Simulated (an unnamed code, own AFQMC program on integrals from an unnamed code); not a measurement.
# AlGeH (triplet): quantum Monte Carlo beside coupled cluster at distance Ge1–Al2 = 5.328 Å, cc-pVDZ, part 2 of 2

unnamed code, Gaussian basis, and an in-house AFQMC program on its integrals; all values are calculated; cc-pVDZ, frozen cores. Earlier steps stand in the parts before.

### Step 9. CCSDT(Q) on UHF

in.yaml reads:

```yaml
crystal:
  periodic: [false, false, false]
  atoms:
    - {symbol: Ge, position_ang: [0.000000, 0.000000, 4.085697]}
    - {symbol: Al, position_ang: [0.000000, 0.000000, -1.242303]}
    - {symbol: H, position_ang: [0.000000, 0.000000, -2.843395]}
basis:
  gaussian: {orbitals: cc-pVDZ}
magnetization: {spin_polarized: true, initial_magnetization: 2}
correlation: {method: ccsdt_q, electrons: outside_noble_gas}
```

Run with:

```sh
$ dft run in.yaml --threads 1 --pin off --events-out ev --progress --plain --max-ram 1382MiB
```

The log of the run:

```text
Functional definition: HF
  name "HF"
  cite "Fock, Z. Phys. 61, 126 (1930) doi:10.1007/BF01340294"
  parent pbe
  exchange = exact_x
  correlation = 0
908 factors; integrals over basis functions are off by at most 1.6e-7 eV
mean field evaluation 1: about -63068.5262 eV, gradient 5.7e0 eV
mean field evaluation 2: about -63068.5275 eV, gradient 5.7e0 eV
mean field evaluation 4: about -63069.0289 eV, gradient 3.7e-1 eV
mean field evaluation 8: about -63069.0322 eV, gradient 1.4e-3 eV
mean field evaluation 16: about -63069.0350 eV, gradient 4.0e-1 eV
mean field evaluation 32: about -63069.0471 eV, gradient 2.6e-3 eV
mean field evaluation 64: about -63069.0304 eV, gradient 4.6e-3 eV
mean field evaluation 96: about -63069.0322 eV, gradient 7.3e-6 eV
mean field evaluation 128: about -63068.9257 eV, gradient 1.7e0 eV
mean field evaluation 160: about -63069.0445 eV, gradient 1.8e-1 eV
mean field evaluation 192: about -63069.0481 eV, gradient 6.5e-3 eV
mean field evaluation 224: about -63067.5189 eV, gradient 3.0e-1 eV
mean field evaluation 256: about -63067.5225 eV, gradient 1.6e-3 eV
mean field evaluation 288: about -63067.5030 eV, gradient 2.2e-1 eV
mean field evaluation 320: about -63067.1036 eV, gradient 1.7e-3 eV
mean field evaluation 352: about -63067.1004 eV, gradient 6.0e-4 eV
mean field evaluation 384: about -63067.1201 eV, gradient 1.1e-2 eV
mean field evaluation 416: about -63066.7774 eV, gradient 3.3e0 eV
mean field evaluation 448: about -63067.4825 eV, gradient 2.0e0 eV
mean field evaluation 480: about -63066.1981 eV, gradient 1.7e-2 eV
mean field evaluation 512: about -63066.1861 eV, gradient 4.8e-1 eV
mean field evaluation 544: about -63067.2596 eV, gradient 3.2e0 eV
mean field evaluation 576: about -63067.5258 eV, gradient 5.2e-4 eV
mean field evaluation 608: about -63067.5224 eV, gradient 3.5e-4 eV
mean field evaluation 640: about -63067.5057 eV, gradient 2.0e-3 eV
mean field evaluation 672: about -63067.5072 eV, gradient 7.6e-3 eV
mean field evaluation 704: about -63067.1004 eV, gradient 9.3e-4 eV
mean field evaluation 736: about -63067.1036 eV, gradient 7.9e-4 eV
mean field evaluation 768: about -63067.0959 eV, gradient 6.4e-4 eV
mean field evaluation 800: about -63069.0886 eV, gradient 8.1e-4 eV
mean field evaluation 832: about -63066.2249 eV, gradient 4.9e0 eV
mean field evaluation 864: about -63066.8772 eV, gradient 1.8e0 eV
mean field evaluation 896: about -63066.8178 eV, gradient 2.8e0 eV
mean field evaluation 928: about -63067.1043 eV, gradient 9.7e-2 eV
mean field evaluation 960: about -63067.5204 eV, gradient 1.5e-2 eV
mean field -63069.09765857 eV, -2317.7465891825 hartree, gradient 1.6e-6 eV, S^2 2.145557; 47 other end points of the search recorded, 0 dependent functions left out
determinant -63069.09765857 eV, -2317.7465891825 hartree, with singles and doubles -63072.62095258 eV, -2317.8760678495 hartree
determinant -63069.04808009 eV, -2317.7447672071 hartree, with singles and doubles -63072.57308678 eV, -2317.8743088138 hartree
determinant -63069.04714978 eV, -2317.7447330190 hartree, with singles and doubles -63072.57329822 eV, -2317.8743165840 hartree
determinant -63069.03221350 eV, -2317.7441841208 hartree, with singles and doubles -63072.58175446 eV, -2317.8746273451 hartree
determinant -63067.53590434 eV, -2317.6891957734 hartree, with singles and doubles -63070.41699797 eV, -2317.7950740114 hartree
determinant -63067.52580468 eV, -2317.6888246177 hartree, with singles and doubles -63070.40828655 eV, -2317.7947538727 hartree
determinant -63067.52245014 eV, -2317.6887013404 hartree, with singles and doubles -63070.40180808 eV, -2317.7945157931 hartree
determinant -63067.51353340 eV, -2317.6883736563 hartree, with singles and doubles -63070.39372935 eV, -2317.7942189053 hartree
determinant -63067.50721496 eV, -2317.6881414581 hartree, with singles and doubles -63070.38972827 eV, -2317.7940718684 hartree
determinant -63067.50570896 eV, -2317.6880861134 hartree, with singles and doubles -63070.38826352 eV, -2317.7940180397 hartree
determinant -63067.12008559 eV, -2317.6739147162 hartree, with singles and doubles -63070.41300161 eV, -2317.7949271479 hartree
determinant -63067.11106804 eV, -2317.6735833273 hartree, with singles and doubles -63070.40254785 eV, -2317.7945429793 hartree
determinant -63067.10364010 eV, -2317.6733103554 hartree, with singles and doubles -63070.38204846 eV, -2317.7937896406 hartree
determinant -63067.10347024 eV, -2317.6733041132 hartree, with singles and doubles -63070.39158715 eV, -2317.7941401808 hartree
determinant -63067.10043499 eV, -2317.6731925700 hartree, with singles and doubles -63070.37827500 eV, -2317.7936509684 hartree
determinant -63067.09588227 eV, -2317.6730252604 hartree, with singles and doubles -63070.38338668 eV, -2317.7938388190 hartree
determinant -63066.21832383 eV, -2317.6407755825 hartree, with singles and doubles -63069.64231829 eV, -2317.7666050580 hartree
determinant -63066.19813785 eV, -2317.6400337617 hartree, with singles and doubles -63069.62742314 eV, -2317.7660576714 hartree
determinant -63069.09765857 eV, -2317.7465891825 hartree, with singles and doubles -63072.62218312 eV, -2317.8761130708 hartree
determinant -63069.04808009 eV, -2317.7447672071 hartree, with singles and doubles -63072.58029220 eV, -2317.8745736080 hartree
determinant -63069.04714978 eV, -2317.7447330190 hartree, with singles and doubles -63072.58035417 eV, -2317.8745758852 hartree
determinant -63069.03221350 eV, -2317.7441841208 hartree, with singles and doubles -63072.58166932 eV, -2317.8746242163 hartree
determinant -63069.08859788 eV, -2317.7462562083 hartree, with singles and doubles -63072.62387148 eV, -2317.8761751169 hartree
determinant -63069.08859788 eV, -2317.7462562083 hartree, with singles and doubles -63072.62316509 eV, -2317.8761491574 hartree
19 core orbitals not correlated: weight in the atoms' cores, before any rotation towards them, 1.000 or more for the frozen orbitals, at most 0.000 for the correlated occupied ones
reference -63069.08859788 eV, -2317.7462562083 hartree; 5, 3 occupied and 26, 28 virtual orbitals, 908 factors
second order -2.50776270 eV of doubles, -0.00000000 eV of singles
cycle   1  -3.18987800 eV  change   -6.8e-1 eV  update   8.4e-2
cycle   2  -3.57414063 eV  change   -3.8e-1 eV  update   3.8e-2
cycle   3  -3.59766911 eV  change   -2.4e-2 eV  update   9.4e-3
cycle   4  -3.59987912 eV  change   -2.2e-3 eV  update   3.0e-3
cycle   5  -3.59919324 eV  change    6.9e-4 eV  update   1.4e-3
cycle   6  -3.59809272 eV  change    1.1e-3 eV  update   6.1e-4
cycle   7  -3.59796170 eV  change    1.3e-4 eV  update   3.4e-4
cycle   8  -3.59815652 eV  change   -1.9e-4 eV  update   2.2e-4
cycle   9  -3.59823646 eV  change   -8.0e-5 eV  update   1.4e-4
cycle  10  -3.59812925 eV  change    1.1e-4 eV  update   8.8e-5
cycle  11  -3.59811550 eV  change    1.4e-5 eV  update   5.0e-5
cycle  12  -3.59812863 eV  change   -1.3e-5 eV  update   2.5e-5
cycle  13  -3.59815886 eV  change   -3.0e-5 eV  update   1.5e-5
cycle  14  -3.59816940 eV  change   -1.1e-5 eV  update   1.0e-5
cycle  15  -3.59816764 eV  change    1.8e-6 eV  update   8.1e-6
cycle  16  -3.59816438 eV  change    3.3e-6 eV  update   6.4e-6
cycle  17  -3.59816168 eV  change    2.7e-6 eV  update   3.6e-6
cycle  18  -3.59816154 eV  change    1.5e-7 eV  update   1.6e-6
cycle  19  -3.59816207 eV  change   -5.4e-7 eV  update   9.5e-7
perturbative correction -0.00168377 eV, -0.0000618774 hartree
Total energy: -63072.68844372 eV, -2317.8785481031 hartree
```

Run time: 31 s. Hardware: 1 thread of Intel Xeon Platinum 8488C (Sapphire Rapids), shared host.

From the report: ⟨S²⟩ of the determinant 2.009 (pure triplet: 2.00); correlation -3.5998 eV; T1 0.011; largest double amplitude 0.10.

### Step 10. Phaseless AFQMC, CISD trial on UHF

It reads the integrals that the CCSD(T) run on this determinant wrote.

Run with:

```sh
$ afqmc ham --method phaseless --trial cisd --walkers 60 --populations 1 --least-time 40 --time-step 0.005 --steps-per-block 50 --equilibration-blocks 40 --max-blocks 300 --target-error 0.00068 --factor-cut 1e-05 --start spin_pure --seed 4255 --release-times 0.24,0.51,0.99,1.62,2.4 --release-step 0.03 --release-every 4 --taylor-order 6
```

The log of the run:

```text
orbitals 31  electrons 5 3  factors 193 of 553
reference energy -2317.74625472 Eh
CCSD correlation -0.12989214 Eh in 12 cycles, weight of the determinant in the CISD state 0.8739
energy of the start -2317.876048 Eh
 block  time / (1/Eh)  mean weight  energy / Eh
     1     0.250  0.9998  -2317.874516
     2     0.500  0.9988  -2317.874305
     3     0.750  0.9996  -2317.874899
     4     1.000  0.9998  -2317.875524
     5     1.250  1.0002  -2317.876067
     6     1.500  1.0001  -2317.875969
     7     1.750  0.9994  -2317.876632
     8     2.000  1.0000  -2317.877013
     9     2.250  0.9990  -2317.876318
    10     2.500  1.0004  -2317.876955
    11     2.750  1.0000  -2317.878567
    16     4.000  0.9994  -2317.878301
    21     5.250  1.0001  -2317.878263
    26     6.500  1.0007  -2317.878169
    31     7.750  1.0002  -2317.878546
    36     9.000  0.9991  -2317.876875
    41    10.250  0.9993  -2317.877709
    46    11.500  1.0021  -2317.877532
    51    12.750  1.0001  -2317.875725
    56    14.000  0.9999  -2317.872074
    61    15.250  0.9998  -2317.878543
    66    16.500  0.9998  -2317.880668
    71    17.750  0.9999  -2317.881408
    76    19.000  1.0004  -2317.876561
    81    20.250  1.0010  -2317.878128
    86    21.500  0.9996  -2317.879657
    91    22.750  1.0003  -2317.875673
    96    24.000  1.0012  -2317.875660
   101    25.250  0.9985  -2317.876047
   106    26.500  0.9992  -2317.876616
   111    27.750  1.0000  -2317.876365
   116    29.000  0.9988  -2317.877967
   121    30.250  1.0003  -2317.876516
   126    31.500  1.0013  -2317.878998
   131    32.750  1.0006  -2317.876463
   136    34.000  1.0011  -2317.877730
   141    35.250  0.9981  -2317.879175
   146    36.500  1.0010  -2317.879697
   151    37.750  1.0003  -2317.877062
   156    39.000  0.9997  -2317.879212
   161    40.250  1.0003  -2317.878462
   166    41.500  1.0011  -2317.878604
   171    42.750  0.9998  -2317.875917
   176    44.000  0.9962  -2317.877214
   181    45.250  1.0007  -2317.877285
   186    46.500  1.0003  -2317.876781
   191    47.750  1.0005  -2317.876180
   196    49.000  0.9990  -2317.875779
blocks merged  error / Eh  count
     1  0.000137  160
     2  0.000170  80
     4  0.000202  40
     8  0.000259  20
    16  0.000286  10
released: time / (1/Eh)  energy / Eh  error  mean overlap
  0.24  -2317.877648  0.000296  0.9993
  0.51  -2317.878080  0.000233  0.9942
  0.99  -2317.878577  0.000197  0.9960
  1.62  -2317.877918  0.000344  0.9929
  2.40  -2317.878190  0.000249  1.0048
energy -2317.877549 +/- 0.000259 Eh
```

Energy -63072.6613 ± 0.0071 eV. The run doesn't count as converged. Caveats: constraint bias not in the error; error not settled.

### Step 11. Phaseless AFQMC, single-determinant trial on UHF

It reads the integrals that the CCSD(T) run on this determinant wrote.

Run with:

```sh
$ afqmc ham --method phaseless --trial hf --walkers 120 --populations 1 --least-time 40 --time-step 0.005 --steps-per-block 20 --equilibration-blocks 160 --max-blocks 600 --target-error 0.00204 --factor-cut 1e-05 --start spin_pure --seed 3410 --taylor-order 6
```

The log of the run:

```text
orbitals 31  electrons 5 3  factors 193 of 553
reference energy -2317.74625472 Eh
CCSD correlation -0.12989214 Eh in 12 cycles, weight of the determinant in the CISD state 0.8739
energy of the start -2317.746327 Eh
 block  time / (1/Eh)  mean weight  energy / Eh
     1     0.100  1.0002  -2317.760375
     2     0.200  1.0008  -2317.774614
     3     0.300  0.9997  -2317.785993
     4     0.400  1.0006  -2317.793329
     5     0.500  1.0006  -2317.798347
     6     0.600  1.0000  -2317.805776
     7     0.700  1.0000  -2317.810598
     8     0.800  1.0005  -2317.817671
     9     0.900  1.0007  -2317.825361
    10     1.000  1.0001  -2317.832641
    15     1.500  0.9996  -2317.847070
    29     2.900  0.9996  -2317.859481
    43     4.300  1.0005  -2317.878304
    57     5.700  1.0005  -2317.889313
    71     7.100  0.9999  -2317.865004
    85     8.500  1.0002  -2317.861837
    99     9.900  0.9983  -2317.864045
   113    11.300  1.0002  -2317.874896
   127    12.700  1.0007  -2317.863758
   141    14.100  0.9997  -2317.885734
   155    15.500  1.0001  -2317.869411
   169    16.900  0.9995  -2317.865117
   183    18.300  1.0008  -2317.869109
   197    19.700  0.9989  -2317.873964
   211    21.100  1.0002  -2317.881553
   225    22.500  0.9991  -2317.870936
   239    23.900  1.0002  -2317.879546
   253    25.300  1.0014  -2317.886921
   267    26.700  1.0007  -2317.892556
   281    28.100  1.0000  -2317.862387
   295    29.500  0.9996  -2317.872387
   309    30.900  1.0000  -2317.861112
   323    32.300  1.0006  -2317.880462
   337    33.700  1.0004  -2317.880371
   351    35.100  0.9994  -2317.874677
   365    36.500  1.0001  -2317.871449
   379    37.900  1.0002  -2317.868158
   393    39.300  1.0005  -2317.879630
   407    40.700  1.0009  -2317.878487
   421    42.100  1.0011  -2317.868896
   435    43.500  0.9994  -2317.887336
   449    44.900  1.0003  -2317.907840
   463    46.300  1.0015  -2317.879560
   477    47.700  1.0012  -2317.857911
   491    49.100  1.0003  -2317.866142
   505    50.500  0.9995  -2317.877349
   519    51.900  0.9998  -2317.866773
   533    53.300  1.0002  -2317.862160
   547    54.700  0.9997  -2317.880160
blocks merged  error / Eh  count
     1  0.000546  400
     2  0.000729  200
     4  0.000969  100
     8  0.001264  50
    16  0.001572  25
    32  0.001853  12
energy -2317.874790 +/- 0.001572 Eh
```

Energy -63072.5862 ± 0.0428 eV. Caveats: constraint bias not in the error.

### Step 12. Free-projection AFQMC, CISD trial on UHF (settings varied)

It reads the integrals that the CCSD(T) run on this determinant wrote.

Run with:

```sh
$ afqmc ham --method free --trial cisd --walkers 20 --time-step 0.02 --max-blocks 60 --target-error 0.00136 --factor-cut 1e-05 --seed 8972 --times 0.0,0.2,0.4,0.8,1.2 --taylor-order 4
```

The log of the run:

```text
orbitals 31  electrons 5 3  factors 193 of 553
reference energy -2317.74625472 Eh
CCSD correlation -0.12989214 Eh in 12 cycles, weight of the determinant in the CISD state 0.8739
repeat  energy at the last time / Eh  error
    10  -2317.877700  0.000293
    20  -2317.878047  0.000227
    30  -2317.877947  0.000209
time / (1/Eh)  energy / Eh  error  mean overlap
  0.00  -2317.876216  0.000157  1.1424
  0.20  -2317.876995  0.000151  1.1327
  0.40  -2317.876963  0.000159  1.1509
  0.80  -2317.877830  0.000216  1.1426
  1.20  -2317.877917  0.000202  1.1461
energy -2317.877917 +/- 0.000202 Eh
```

Hardware: 1 thread of Intel Xeon Platinum 8488C (Sapphire Rapids), shared host.

Energy -63072.6713 ± 0.0055 eV. Caveats: remainder of the start not in the error.

### Step 13. Phaseless AFQMC, CISD trial on UHF (settings varied)

It reads the integrals that the CCSD(T) run on this determinant wrote.

Run with:

```sh
$ afqmc ham --method phaseless --trial cisd --walkers 10 --populations 1 --least-time 40 --time-step 0.0025 --steps-per-block 50 --equilibration-blocks 48 --max-blocks 480 --target-error 0.00136 --factor-cut 1e-05 --start spin_pure --seed 314 --release-times 0.3,0.6,0.9,1.2 --release-step 0.02 --release-every 8 --taylor-order 4
```

The log of the run:

```text
orbitals 31  electrons 5 3  factors 193 of 553
reference energy -2317.74625472 Eh
CCSD correlation -0.12989214 Eh in 12 cycles, weight of the determinant in the CISD state 0.8739
energy of the start -2317.876048 Eh
 block  time / (1/Eh)  mean weight  energy / Eh
     1     0.125  1.0011  -2317.875237
     2     0.250  1.0005  -2317.874479
     3     0.375  0.9993  -2317.874159
     4     0.500  0.9997  -2317.874301
     5     0.625  0.9995  -2317.874323
     6     0.750  1.0000  -2317.874306
     7     0.875  0.9993  -2317.874289
     8     1.000  1.0009  -2317.874220
     9     1.125  1.0010  -2317.874534
    10     1.250  1.0004  -2317.874321
    19     2.375  0.9991  -2317.877582
    28     3.500  0.9997  -2317.876028
    37     4.625  1.0003  -2317.876443
    46     5.750  1.0008  -2317.876388
    55     6.875  0.9993  -2317.876266
    64     8.000  1.0008  -2317.884822
    73     9.125  1.0002  -2317.881277
    82    10.250  1.0010  -2317.881020
    91    11.375  0.9976  -2317.874837
   100    12.500  1.0003  -2317.881641
   109    13.625  1.0000  -2317.872918
   118    14.750  0.9997  -2317.886066
   127    15.875  1.0005  -2317.875008
   136    17.000  1.0010  -2317.873606
   145    18.125  1.0007  -2317.876921
   154    19.250  0.9999  -2317.877083
   163    20.375  0.9998  -2317.875601
   172    21.500  1.0004  -2317.879995
   181    22.625  1.0006  -2317.876543
   190    23.750  1.0005  -2317.880739
   199    24.875  0.9967  -2317.878689
   208    26.000  0.9988  -2317.878865
   217    27.125  1.0004  -2317.880887
   226    28.250  1.0013  -2317.884947
   235    29.375  0.9997  -2317.888879
   244    30.500  1.0001  -2317.882289
   253    31.625  1.0021  -2317.880686
   262    32.750  0.9998  -2317.883564
   271    33.875  0.9962  -2317.869302
   280    35.000  0.9983  -2317.880557
   289    36.125  1.0007  -2317.877569
   298    37.250  0.9994  -2317.877298
   307    38.375  0.9983  -2317.876764
   316    39.500  0.9996  -2317.877156
   325    40.625  1.0013  -2317.875142
   334    41.750  0.9999  -2317.878006
   343    42.875  0.9991  -2317.880545
   352    44.000  1.0017  -2317.878345
   361    45.125  1.0001  -2317.878628
blocks merged  error / Eh  count
     1  0.000281  320
     2  0.000370  160
     4  0.000488  80
     8  0.000606  40
    16  0.000737  20
    32  0.000966  10
released: time / (1/Eh)  energy / Eh  error  mean overlap
  0.30  -2317.878419  0.000633  1.0247
  0.60  -2317.878354  0.000675  1.0186
  0.90  -2317.877893  0.000550  1.0407
  1.20  -2317.877866  0.000469  1.0226
energy -2317.879613 +/- 0.000737 Eh
```

Hardware: 1 thread of Intel Xeon Platinum 8488C (Sapphire Rapids), shared host.

Energy -63072.7174 ± 0.0200 eV. Caveats: constraint bias not in the error. The error still grows with block length (0.0165 to 0.0263 eV), so the bar may be too small.

### Step 14. AFQMC on the ladder

On the UHF determinant, counted from CCSDT(Q) (a yardstick, not exact):

```tsv
level	energy (eV)	from CCSDT(Q) (meV)	statistical error (meV)
HF	-63069.0886	+3599.9	
MP2	-63071.5963	+1092.2	
CCSD	-63072.6231	+65.3	
CCSD(T)	-63072.6700	+18.5	
CCSDT(Q)	-63072.6884	0.0	
Phaseless AFQMC, single-determinant trial, step 0.005, 120 walkers	-63072.5862	+102.3	42.8
Free-projection AFQMC, CISD trial, step 0.02, 20 walkers	-63072.6713	+17.2	5.5
Phaseless AFQMC, CISD trial, step 0.0025, 10 walkers	-63072.7174	-29.0	20.0
```

The functionals' totals stand on their own zeros and serve differences with other points: PBE -63114.181 eV; r2SCAN -63125.233 eV; PBE0 -63116.324 eV; B3LYP -63128.643 eV; wB97M-V -63123.225 eV; B2PLYP -63112.182 eV.

### Step 15. Results

The summary covers parts 1 to 2.

```
                                                      quantity              value
                                  CCSD(T) on UHF from CCSDT(Q)          +18.5 meV
Phaseless AFQMC, single-determinant trial on UHF from CCSDT(Q)  +102.3 ± 42.8 meV
```

In words: Error bars are statistical and leave out the constraint, the time step and what remains of the start.
